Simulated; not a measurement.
# W2O5: the cost of one run

Program: an electronic-structure code. Level of theory: DFT PBE, scalar-relativistic, plane waves, PAW. These are calculated values, not measurements.

### 1 The structure to begin with

Symmetry: Pmmn, No. 59, orthorhombic system. Conventional cell: a = 4.034 Å, b = 12.913 Å, c = 3.868 Å, α = 90.00°, β = 90.00°, γ = 90.00°. Around W (site symmetry m) lie 6 O at 1.90 to 2.14 Å. Around O (site symmetry m) lie 3 W at 2.06 to 2.14 Å. Around O (site symmetry m) lie 2 W at 1.90 to 1.97 Å. Around O (site symmetry mm2) lie 2 W at 1.95 Å.

As a file:

```cif
data_structure
_symmetry_space_group_name_H-M 'P 1'
_symmetry_Int_Tables_number 1
_cell_length_a 4.0341
_cell_length_b 12.9126
_cell_length_c 3.8683
_cell_angle_alpha 90.000
_cell_angle_beta 90.000
_cell_angle_gamma 90.000
_cell_volume 201.50
loop_
_atom_site_label
_atom_site_type_symbol
_atom_site_fract_x
_atom_site_fract_y
_atom_site_fract_z
_atom_site_occupancy
W1 W 0.50000 0.34888 0.51736 1
W2 W 0.00000 0.15112 0.48264 1
W3 W 0.00000 0.84888 0.48264 1
W4 W 0.50000 0.65112 0.51736 1
O1 O 0.00000 0.31694 0.49373 1
O2 O 0.50000 0.18306 0.50627 1
O3 O 0.50000 0.81694 0.50627 1
O4 O 0.00000 0.68306 0.49373 1
O5 O 0.50000 0.65398 0.00906 1
O6 O 0.00000 0.84602 0.99094 1
O7 O 0.00000 0.15398 0.99094 1
O8 O 0.00000 0.00000 0.48482 1
O9 O 0.50000 0.50000 0.51518 1
O10 O 0.50000 0.34602 0.00906 1
```

The structure comes from the Materials Project (structure only).

(A quick probe on a coarse mesh, which set the mesh and smearing, is not shown.)

### 3 The listed cell as it stands

The input, input.yaml:

```yaml
crystal:
  lattice:
    - [4.03413, 0.0, 0.0]
    - [0.0, 12.912639, 0.0]
    - [0.0, 0.0, 3.868304]
  atoms:
    - { symbol: W, position: [0.5, 0.348882, 0.517361], spin: 0.13 }
    - { symbol: W, position: [0.0, 0.151118, 0.482639], spin: 0.13 }
    - { symbol: W, position: [0.0, 0.848882, 0.482639], spin: 0.13 }
    - { symbol: W, position: [0.5, 0.651118, 0.517361], spin: 0.13 }
    - { symbol: O, position: [0.0, 0.316943, 0.49373] }
    - { symbol: O, position: [0.5, 0.183057, 0.50627] }
    - { symbol: O, position: [0.5, 0.816943, 0.50627] }
    - { symbol: O, position: [0.0, 0.683057, 0.49373] }
    - { symbol: O, position: [0.5, 0.653981, 0.009055] }
    - { symbol: O, position: [0.0, 0.846019, 0.990945] }
    - { symbol: O, position: [0.0, 0.153981, 0.990945] }
    - { symbol: O, position: [0.0, 0.0, 0.484818] }
    - { symbol: O, position: [0.5, 0.5, 0.515182] }
    - { symbol: O, position: [0.5, 0.346019, 0.009055] }
basis:
  ecutwfc: 420
kpoints:
  mp_grid: { grid: [10, 4, 10] }
hamiltonian:
  xc: pbe
scf:
  occupations: { method: gaussian, width: 0.1 }
output:
  forces: true
  stress: true
  eigenvalues: true
  populations: true
magnetization:
  spin_polarized: true
```

What time and memory should one allow on 2 threads of an Arm CPU, shared host?

About 7 min, with a peak of 2 GiB.
